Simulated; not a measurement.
**C3H7AlCl2O: a spread of methods and bases**

Aim: run C3H7AlCl2O under a spread of inputs, and see what each costs and gives.

Method: the settings change from run to run; program: unnamed code, Gaussian basis.

## Step 1: The relaxed structure

The structure was relaxed beforehand with PBE0-D4 in a triple-zeta def2 set.

SMILES `CC(C)[O][Al]([Cl])[Cl]`, 14 atoms, charge 0, spin multiplicity 1.

Atoms are counted from 1 here; the program's logs count them from 0.

Bond lengths: C1–C2 1.516 Å, C1–H8 1.092 Å, C1–H9 1.094 Å, C1–H10 1.092 Å, C2–C3 1.516 Å, C2–O4 1.412 Å, C2–H11 1.097 Å, C3–H12 1.092 Å, C3–H13 1.092 Å, C3–H14 1.094 Å, O4–Al5 1.662 Å, Al5–Cl6 2.073 Å, Al5–Cl7 2.084 Å. Angles: C2–C1–H8 110.5°, C2–C1–H9 110.5°, C2–C1–H10 110.8°, H8–C1–H9 108.7°, H8–C1–H10 108.2°, H9–C1–H10 108.1°, C1–C2–C3 112.3°, C1–C2–O4 110.5°, C1–C2–H11 108.7°, C3–C2–O4 110.5°, C3–C2–H11 108.7°, O4–C2–H11 106.0°, C2–C3–H12 110.8°, C2–C3–H13 110.5°, C2–C3–H14 110.5°, H12–C3–H13 108.2°, H12–C3–H14 108.1°, H13–C3–H14 108.7° and more.

Coordinates:

```mol
C3H7AlCl2O
  3D, bonds by distance, orders not assigned

 14 13  0  0  0  0  0  0  0  0999 V2000
   -1.1758   -0.7298    0.7550 C   0  0
    0.1951   -0.0838    0.7829 C   0  0
    1.2495   -0.9429    0.1138 C   0  0
    0.1503    1.1970    0.1895 O   0  0
   -0.1680    1.8910   -1.2872 Al  0  0
   -0.0415    3.9536   -1.4575 Cl  0  0
   -0.6874    0.7794   -2.9712 Cl  0  0
   -1.9143   -0.0803    1.2293 H   0  0
   -1.4883   -0.9224   -0.2758 H   0  0
   -1.1657   -1.6825    1.2895 H   0  0
    0.4856    0.0779    1.8282 H   0  0
    1.3460   -1.9045    0.6234 H   0  0
    2.2209   -0.4448    0.1381 H   0  0
    0.9807   -1.1370   -0.9289 H   0  0
  1  2  8  0
  2  3  8  0
  2  4  8  0
  4  5  8  0
  5  6  8  0
  5  7  8  0
  1  8  8  0
  1  9  8  0
  1 10  8  0
  2 11  8  0
  3 12  8  0
  3 13  8  0
  3 14  8  0
M  END
```

## Step 2: r2SCANh/cc-pVDZ

Options: atoms shaken by 0.15 Å, relativity set to none.

in.yaml

```yaml
crystal:
  periodic: [false, false, false]
  atoms:
    - {symbol: C, position_ang: [-1.207247, -0.660582, 0.704774]}
    - {symbol: C, position_ang: [-0.019883, -0.328428, 0.739736]}
    - {symbol: C, position_ang: [1.469921, -0.815462, 0.376066]}
    - {symbol: O, position_ang: [0.083646, 1.235012, -0.081087]}
    - {symbol: Al, position_ang: [-0.324533, 1.710756, -1.214032]}
    - {symbol: Cl, position_ang: [0.023064, 4.051518, -1.445418]}
    - {symbol: Cl, position_ang: [-0.799806, 0.819729, -3.057394]}
    - {symbol: H, position_ang: [-1.723855, 0.184900, 1.283787]}
    - {symbol: H, position_ang: [-1.535486, -1.013720, -0.246859]}
    - {symbol: H, position_ang: [-1.033076, -1.595022, 1.316012]}
    - {symbol: H, position_ang: [0.554319, -0.009995, 1.721638]}
    - {symbol: H, position_ang: [1.426364, -1.835423, 0.771590]}
    - {symbol: H, position_ang: [2.059373, -0.340520, -0.302928]}
    - {symbol: H, position_ang: [0.932068, -0.821295, -1.088685]}
basis:
  gaussian: {orbitals: cc-pVDZ}
hamiltonian: {xc: {name: r2SCANh}, pseudopotentials: {relativity: none}}
output: {forces: true}
```

Command:

```bash
$ dft run in.yaml --threads 4 --pin off --events-out ev --progress --plain --max-ram 11315MiB
```

What it wrote:

```text
Functional definition: r2SCANh
  name "r2SCANh"
  cite "Bursch, Neugebauer, Ehlert & Grimme, J. Chem. Phys. 156, 134105 (2022) doi:10.1063/5.0086040"
  cite "Furness, Kaplan, Ning, Perdew & Sun, J. Phys. Chem. Lett. 11, 8208 (2020) doi:10.1021/acs.jpclett.0c02405"
  cite "Furness, Kaplan, Ning, Perdew & Sun, J. Phys. Chem. Lett. 11, 9248 (2020) doi:10.1021/acs.jpclett.0c03077"
  parent r2scan
  parameter a = 0.1
  parameter k0 = 0.174
  parameter k1 = 0.065
  parameter a1 = 4.9479
  exchange = (1 - a)*r2scan_x(k0 = k0, k1 = k1, a1 = a1) + a*exact_x
  correlation = r2scan_c
1396 factors; integrals over basis functions are off by at most 1.1e-3 eV
mean field evaluation 1: about -36888.1246 eV, gradient 8.0e1 eV
mean field evaluation 2: about -36837.3436 eV, gradient 1.6e2 eV
mean field evaluation 4: about -36900.9302 eV, gradient 1.4e1 eV
mean field evaluation 8: about -36901.4717 eV, gradient 6.1e-1 eV
mean field evaluation 16: about -36901.5905 eV, gradient 2.2e-4 eV
mean field -36901.59053528 eV, -1356.1084393749 hartree, gradient 2.5e-5 eV, S^2 0.000000; 0 other end points of the search recorded, 0 dependent functions left out
the calculation of the forces begins
reference -36901.59054667 eV, -1356.1084397935 hartree; 40, 40 occupied and 105, 105 virtual orbitals, 1396 factors
Total energy: -36901.59054667 eV, -1356.1084397935 hartree
Atom 0 at    -1.207247    -0.660582     0.704774 Å, force   -11.709230    -4.185068     1.887025 eV/Å
Atom 1 at    -0.019883    -0.328428     0.739736 Å, force    20.830663     9.990499     2.193844 eV/Å
Atom 2 at     1.469921    -0.815462     0.376066 Å, force    -8.109923    -3.200236    -3.246593 eV/Å
Atom 3 at     0.083646     1.235012    -0.081087 Å, force     9.910684   -15.687055    31.278952 eV/Å
Atom 4 at    -0.324533     1.710756    -1.214032 Å, force    -9.594171    16.196352   -30.434511 eV/Å
Atom 5 at     0.023064     4.051518    -1.445418 Å, force    -0.497325    -2.054049     0.091117 eV/Å
Atom 6 at    -0.799806     0.819729    -3.057394 Å, force    -0.294619    -0.268272    -0.246956 eV/Å
Atom 7 at    -1.723855     0.184900     1.283787 Å, force    -0.537819    -1.724633    -0.929220 eV/Å
Atom 8 at    -1.535486    -1.013720    -0.246859 Å, force    -1.084523    -0.041685    -1.188422 eV/Å
Atom 9 at    -1.033076    -1.595022     1.316012 Å, force    -1.382015     0.120737     0.185971 eV/Å
Atom 10 at     0.554319    -0.009995     1.721638 Å, force    -2.942482     0.264352    -0.353454 eV/Å
Atom 11 at     1.426364    -1.835423     0.771590 Å, force     1.335651    -0.326138    -0.555075 eV/Å
Atom 12 at     2.059373    -0.340520    -0.302928 Å, force     2.920170     2.413862    -0.817777 eV/Å
Atom 13 at     0.932068    -0.821295    -1.088685 Å, force     1.154939    -1.498666     2.135098 eV/Å
Dipole moment:    -0.189445    -1.403466     0.904633 e Å
```

It took 7 s on 4 threads of Arm Neoverse V1, shared host; peak memory 0.46 GiB.

Largest force 36.369 eV/Å, dipole 8.07 D.

## Step 3: B97/def2-mTZVPP

in.yaml

```yaml
crystal:
  periodic: [false, false, false]
  atoms:
    - {symbol: C, position_ang: [-1.175786, -0.729783, 0.755018]}
    - {symbol: C, position_ang: [0.195082, -0.083834, 0.782853]}
    - {symbol: C, position_ang: [1.249472, -0.942913, 0.113820]}
    - {symbol: O, position_ang: [0.150279, 1.197033, 0.189507]}
    - {symbol: Al, position_ang: [-0.167955, 1.890955, -1.287181]}
    - {symbol: Cl, position_ang: [-0.041497, 3.953555, -1.457508]}
    - {symbol: Cl, position_ang: [-0.687406, 0.779393, -2.971238]}
    - {symbol: H, position_ang: [-1.914343, -0.080295, 1.229263]}
    - {symbol: H, position_ang: [-1.488306, -0.922361, -0.275790]}
    - {symbol: H, position_ang: [-1.165678, -1.682543, 1.289484]}
    - {symbol: H, position_ang: [0.485580, 0.077873, 1.828180]}
    - {symbol: H, position_ang: [1.345974, -1.904457, 0.623385]}
    - {symbol: H, position_ang: [2.220866, -0.444828, 0.138133]}
    - {symbol: H, position_ang: [0.980720, -1.136996, -0.928926]}
basis:
  gaussian: {orbitals: def2-mTZVPP}
hamiltonian: {xc: {name: B97}}
output: {forces: true}
```

Same command.

What it wrote:

```text
Functional definition: B97
  name "B97"
  cite "Becke, J. Chem. Phys. 107, 8554 (1997) doi:10.1063/1.475007"
  parameter cx = 0.1943
  parameter cx0 = 0.8094
  parameter cx1 = 0.5073
  parameter cx2 = 0.7481
  parameter css0 = 0.1737
  parameter css1 = 2.3487
  parameter css2 = -2.4868
  parameter cos0 = 0.9454
  parameter cos1 = 0.7471
  parameter cos2 = -4.5961
  exchange = spin_sum(e_x_unif_s*poly(b97_u_x, cx0, cx1, cx2)) + cx*exact_x
  correlation = spin_sum(e_c_pw_same_spin*poly(b97_u_same, css0, css1, css2))
      + integral(e_c_pw_opposite_spin*poly(b97_u_opposite, cos0, cos1, cos2))
1754 factors; integrals over basis functions are off by at most 1.3e-3 eV
mean field evaluation 1: about -36904.8452 eV, gradient 7.4e1 eV
mean field evaluation 2: about -36876.8137 eV, gradient 1.4e2 eV
mean field evaluation 4: about -36916.1486 eV, gradient 6.9e0 eV
mean field evaluation 8: about -36916.4396 eV, gradient 8.3e-1 eV
mean field evaluation 16: about -36916.4412 eV, gradient 1.4e-4 eV
mean field -36916.44122229 eV, -1356.6541920567 hartree, gradient 4.0e-5 eV, S^2 0.000000; 0 other end points of the search recorded, 0 dependent functions left out
the calculation of the forces begins
reference -36916.44125080 eV, -1356.6541931043 hartree; 40, 40 occupied and 152, 152 virtual orbitals, 1754 factors
Total energy: -36916.44125080 eV, -1356.6541931043 hartree
Atom 0 at    -1.175786    -0.729783     0.755018 Å, force    -0.273620    -0.134741     0.017424 eV/Å
Atom 1 at     0.195082    -0.083834     0.782853 Å, force     0.064224    -0.039182     0.252601 eV/Å
Atom 2 at     1.249472    -0.942913     0.113820 Å, force     0.220045    -0.179020    -0.113009 eV/Å
Atom 3 at     0.150279     1.197033     0.189507 Å, force     0.080321     0.257098     0.229157 eV/Å
Atom 4 at    -0.167955     1.890955    -1.287181 Å, force    -0.025612     0.023048    -0.106831 eV/Å
Atom 5 at    -0.041497     3.953555    -1.457508 Å, force     0.023508     0.369031    -0.027329 eV/Å
Atom 6 at    -0.687406     0.779393    -2.971238 Å, force    -0.093673    -0.165492    -0.311551 eV/Å
Atom 7 at    -1.914343    -0.080295     1.229263 Å, force    -0.067572     0.036849     0.035312 eV/Å
Atom 8 at    -1.488306    -0.922361    -0.275790 Å, force    -0.041055    -0.025251    -0.054973 eV/Å
Atom 9 at    -1.165678    -1.682543     1.289484 Å, force    -0.016112    -0.074422     0.042909 eV/Å
Atom 10 at     0.485580     0.077873     1.828180 Å, force     0.020359     0.016213     0.073435 eV/Å
Atom 11 at     1.345974    -1.904457     0.623385 Å, force     0.023081    -0.076944     0.033056 eV/Å
Atom 12 at     2.220866    -0.444828     0.138133 Å, force     0.081016     0.023633    -0.003410 eV/Å
Atom 13 at     0.980720    -1.136996    -0.928926 Å, force     0.005089    -0.030823    -0.066792 eV/Å
Dipole moment:     0.040696    -0.394357     0.288771 e Å
```

Wall time 10 s (4 threads of Arm Neoverse V1, shared host); peak memory 0.67 GiB.

Largest force 0.371 eV/Å, dipole 2.36 D.

## Step 4: r2SCAN50/cc-pVTZ-DK

Set apart from the defaults: multiplicity 3, atoms shaken by 0.15 Å, high accuracy.

in.yaml

```yaml
crystal:
  periodic: [false, false, false]
  atoms:
    - {symbol: C, position_ang: [-0.812063, -0.703353, 0.637239]}
    - {symbol: C, position_ang: [0.193108, -0.180324, 0.884673]}
    - {symbol: C, position_ang: [1.128946, -1.009432, 0.120443]}
    - {symbol: O, position_ang: [0.305033, 0.951189, 0.123319]}
    - {symbol: Al, position_ang: [-0.143628, 1.693920, -1.333456]}
    - {symbol: Cl, position_ang: [-0.198917, 3.912280, -1.471064]}
    - {symbol: Cl, position_ang: [-0.753005, 0.609362, -2.885657]}
    - {symbol: H, position_ang: [-1.866059, -0.270531, 1.420527]}
    - {symbol: H, position_ang: [-1.437683, -0.958229, -0.116411]}
    - {symbol: H, position_ang: [-1.356976, -1.753952, 1.565680]}
    - {symbol: H, position_ang: [0.533282, 0.251946, 2.093941]}
    - {symbol: H, position_ang: [1.263550, -1.958197, 0.674408]}
    - {symbol: H, position_ang: [2.448519, -0.774475, 0.039006]}
    - {symbol: H, position_ang: [0.950133, -1.028761, -1.083565]}
basis:
  gaussian: {orbitals: cc-pVTZ-DK}
magnetization: {spin_polarized: true, initial_magnetization: 2}
hamiltonian: {xc: {name: r2SCAN50}}
accuracy: high
output: {forces: true}
```

The command is unchanged.

What it wrote:

```text
Functional definition: r2SCAN50
  name "r2SCAN50"
  cite "Bursch, Neugebauer, Ehlert & Grimme, J. Chem. Phys. 156, 134105 (2022) doi:10.1063/5.0086040"
  cite "Furness, Kaplan, Ning, Perdew & Sun, J. Phys. Chem. Lett. 11, 8208 (2020) doi:10.1021/acs.jpclett.0c02405"
  cite "Furness, Kaplan, Ning, Perdew & Sun, J. Phys. Chem. Lett. 11, 9248 (2020) doi:10.1021/acs.jpclett.0c03077"
  parent r2scan
  parameter a = 0.5
  parameter k0 = 0.174
  parameter k1 = 0.065
  parameter a1 = 4.9479
  exchange = (1 - a)*r2scan_x(k0 = k0, k1 = k1, a1 = a1) + a*exact_x
  correlation = r2scan_c
5738 factors; integrals over basis functions are off by at most 1.8e-8 eV
mean field evaluation 1: about -36983.6904 eV, gradient 4.6e1 eV
mean field evaluation 2: about -36973.3422 eV, gradient 6.8e1 eV
mean field evaluation 4: about -36993.3358 eV, gradient 4.7e0 eV
mean field evaluation 8: about -36993.8528 eV, gradient 1.2e0 eV
mean field evaluation 16: about -36994.0136 eV, gradient 2.5e-2 eV
mean field evaluation 32: about -36994.0136 eV, gradient 4.3e-5 eV
mean field -36994.01363639 eV, -1359.5049256942 hartree, gradient 3.0e-8 eV, S^2 2.012439; 0 other end points of the search recorded, 0 dependent functions left out
the calculation of the forces begins
reference -36994.01363842 eV, -1359.5049257690 hartree; 41, 39 occupied and 279, 281 virtual orbitals, 5738 factors
Total energy: -36994.01363842 eV, -1359.5049257690 hartree
Relativity: scalar
Atom 0 at    -0.812063    -0.703353     0.637239 Å, force   -21.246666    -5.167684     0.059561 eV/Å
Atom 1 at     0.193108    -0.180324     0.884673 Å, force    19.192643    10.184410     4.819505 eV/Å
Atom 2 at     1.128946    -1.009432     0.120443 Å, force     7.214061    -3.202611    -2.055462 eV/Å
Atom 3 at     0.305033     0.951189     0.123319 Å, force    -0.212387     6.124255    -2.102909 eV/Å
Atom 4 at    -0.143628     1.693920    -1.333456 Å, force     0.618052     2.432983     2.376250 eV/Å
Atom 5 at    -0.198917     3.912280    -1.471064 Å, force     0.114511    -2.083718     0.113459 eV/Å
Atom 6 at    -0.753005     0.609362    -2.885657 Å, force    -0.496516    -0.866310    -1.437795 eV/Å
Atom 7 at    -1.866059    -0.270531     1.420527 Å, force     2.597923    -1.840134    -1.145557 eV/Å
Atom 8 at    -1.437683    -0.958229    -0.116411 Å, force    -0.042093    -0.937769    -2.995539 eV/Å
Atom 9 at    -1.356976    -1.753952     1.565680 Å, force    -1.815498    -2.226308     2.712161 eV/Å
Atom 10 at     0.533282     0.251946     2.093941 Å, force    -0.965314    -2.079057    -3.477629 eV/Å
Atom 11 at     1.263550    -1.958197     0.674408 Å, force    -0.499098    -0.186515    -1.296418 eV/Å
Atom 12 at     2.448519    -0.774475     0.039006 Å, force    -4.221890     0.342868     0.794712 eV/Å
Atom 13 at     0.950133    -1.028761    -1.083565 Å, force    -0.237726    -0.494409     3.635661 eV/Å
Dipole moment:     0.123074    -0.197114    -0.159981 e Å
```

Wall time 2.8 min (4 threads of Arm Neoverse V1, shared host); peak memory 4.4 GiB.

Largest force 22.256 eV/Å, dipole 1.36 D, ⟨S²⟩ 2.012.

## Step 5: SVWN5/def2-TZVPD

in.yaml

```yaml
crystal:
  periodic: [false, false, false]
  atoms:
    - {symbol: C, position_ang: [-1.175786, -0.729783, 0.755018]}
    - {symbol: C, position_ang: [0.195082, -0.083834, 0.782853]}
    - {symbol: C, position_ang: [1.249472, -0.942913, 0.113820]}
    - {symbol: O, position_ang: [0.150279, 1.197033, 0.189507]}
    - {symbol: Al, position_ang: [-0.167955, 1.890955, -1.287181]}
    - {symbol: Cl, position_ang: [-0.041497, 3.953555, -1.457508]}
    - {symbol: Cl, position_ang: [-0.687406, 0.779393, -2.971238]}
    - {symbol: H, position_ang: [-1.914343, -0.080295, 1.229263]}
    - {symbol: H, position_ang: [-1.488306, -0.922361, -0.275790]}
    - {symbol: H, position_ang: [-1.165678, -1.682543, 1.289484]}
    - {symbol: H, position_ang: [0.485580, 0.077873, 1.828180]}
    - {symbol: H, position_ang: [1.345974, -1.904457, 0.623385]}
    - {symbol: H, position_ang: [2.220866, -0.444828, 0.138133]}
    - {symbol: H, position_ang: [0.980720, -1.136996, -0.928926]}
basis:
  gaussian: {orbitals: def2-TZVPD}
hamiltonian: {xc: {name: SVWN5}}
```

Launched as before.

What it wrote:

```text
Functional definition: SVWN5
  name "SVWN5"
  cite "Dirac, Proc. Camb. Phil. Soc. 26, 376 (1930) doi:10.1017/S0305004100016108"
  cite "Slater, Phys. Rev. 81, 385 (1951) doi:10.1103/PhysRev.81.385"
  cite "Vosko, Wilk & Nusair, Can. J. Phys. 58, 1200 (1980) doi:10.1139/p80-159"
  exchange = slater_x
  correlation = vwn5_c
1887 factors; their error is unknown
mean field evaluation 1: about -36750.3179 eV, gradient 9.4e1 eV
mean field evaluation 2: about -36625.4345 eV, gradient 2.2e2 eV
mean field evaluation 4: about -36768.8493 eV, gradient 1.7e1 eV
mean field evaluation 8: about -36769.3798 eV, gradient 1.9e-1 eV
mean field evaluation 16: about -36769.3353 eV, gradient 6.6e-4 eV
mean field -36769.33526162 eV, -1351.2481477140 hartree, gradient 3.4e-5 eV, S^2 0.000000; 0 other end points of the search recorded, 0 dependent functions left out
reference -36769.33533449 eV, -1351.2481503918 hartree; 40, 40 occupied and 309, 309 virtual orbitals, 1887 factors
Total energy: -36769.33533449 eV, -1351.2481503918 hartree
```

Wall time 4.2 s (4 threads of Arm Neoverse V1, shared host); peak memory 0.73 GiB.

## Step 6: wB97/6-31G*

in.yaml, as its differences from that of step 5:

```diff
@@ -18,3 +18,4 @@
 basis:
-  gaussian: {orbitals: def2-TZVPD}
-hamiltonian: {xc: {name: SVWN5}}
+  gaussian: {orbitals: "6-31G*"}
+hamiltonian: {xc: {name: wB97}}
+output: {forces: true}
```

Same command.

What it wrote:

```text
Functional definition: wB97
  name "wB97"
  cite "Chai & Head-Gordon, J. Chem. Phys. 128, 084106 (2008) doi:10.1063/1.2834918"
  cite "Becke, J. Chem. Phys. 107, 8554 (1997) doi:10.1063/1.475007"
  parameter omega = 0.4/bohr
  parameter cx1 = 1.13116
  parameter cx2 = -2.74915
  parameter cx3 = 12.0900
  parameter cx4 = -5.71642
  parameter css1 = -2.55352
  parameter css2 = 11.8926
  parameter css3 = -26.9452
  parameter css4 = 17.0927
  parameter cos1 = 3.99051
  parameter cos2 = -17.0066
  parameter cos3 = 1.07292
  parameter cos4 = 8.88211
  # The coefficients of nought are those of the uniform gas.
  exchange = spin_sum(e_x_unif_sr(omega)*poly(b97_u_x, 1, cx1, cx2, cx3, cx4)) + exact_x_lr(omega)
  correlation = spin_sum(e_c_pw_same_spin*poly(b97_u_same, 1, css1, css2, css3, css4))
      + integral(e_c_pw_opposite_spin*poly(b97_u_opposite, 1, cos1, cos2, cos3, cos4))
1602 factors; their error is unknown
493 factors; integrals over basis functions are off by at most 1.2e-5 eV
mean field evaluation 1: about -36912.8134 eV, gradient 4.8e1 eV
mean field evaluation 2: about -36913.3849 eV, gradient 4.9e1 eV
mean field evaluation 4: about -36917.5172 eV, gradient 1.7e0 eV
mean field evaluation 8: about -36917.5297 eV, gradient 9.2e-2 eV
mean field evaluation 16: about -36917.4396 eV, gradient 1.1e-4 eV
mean field -36917.43959157 eV, -1356.6908814508 hartree, gradient 8.6e-6 eV, S^2 0.000000; 0 other end points of the search recorded, 0 dependent functions left out
the calculation of the forces begins
reference -36917.43958025 eV, -1356.6908810351 hartree; 40, 40 occupied and 91, 91 virtual orbitals, 1602 factors
Total energy: -36917.43958025 eV, -1356.6908810351 hartree
Atom 0 at    -1.175786    -0.729783     0.755018 Å, force    -0.101007    -0.029710    -0.002771 eV/Å
Atom 1 at     0.195082    -0.083834     0.782853 Å, force     0.058993    -0.044175     0.236081 eV/Å
Atom 2 at     1.249472    -0.942913     0.113820 Å, force     0.079659    -0.046193    -0.050118 eV/Å
Atom 3 at     0.150279     1.197033     0.189507 Å, force     0.080000     0.096959     0.282317 eV/Å
Atom 4 at    -0.167955     1.890955    -1.287181 Å, force    -0.079238     0.164261    -0.362802 eV/Å
Atom 5 at    -0.041497     3.953555    -1.457508 Å, force    -0.001626     0.050928    -0.023142 eV/Å
Atom 6 at    -0.687406     0.779393    -2.971238 Å, force    -0.012347    -0.028905    -0.035963 eV/Å
Atom 7 at    -1.914343    -0.080295     1.229263 Å, force    -0.112409     0.099137     0.065155 eV/Å
Atom 8 at    -1.488306    -0.922361    -0.275790 Å, force    -0.052760    -0.033609    -0.174598 eV/Å
Atom 9 at    -1.165678    -1.682543     1.289484 Å, force    -0.002143    -0.139805     0.070239 eV/Å
Atom 10 at     0.485580     0.077873     1.828180 Å, force     0.029330     0.011155     0.108680 eV/Å
Atom 11 at     1.345974    -1.904457     0.623385 Å, force     0.013789    -0.140377     0.066294 eV/Å
Atom 12 at     2.220866    -0.444828     0.138133 Å, force     0.144382     0.076438    -0.002142 eV/Å
Atom 13 at     0.980720    -1.136996    -0.928926 Å, force    -0.044624    -0.036106    -0.177230 eV/Å
Dipole moment:     0.049810    -0.437097     0.338717 e Å
```

Wall time 7.5 s (4 threads of Arm Neoverse V1, shared host); peak memory 0.35 GiB.

Largest force 0.406 eV/Å, dipole 2.67 D.

(Part 1 of 2 ends here.)
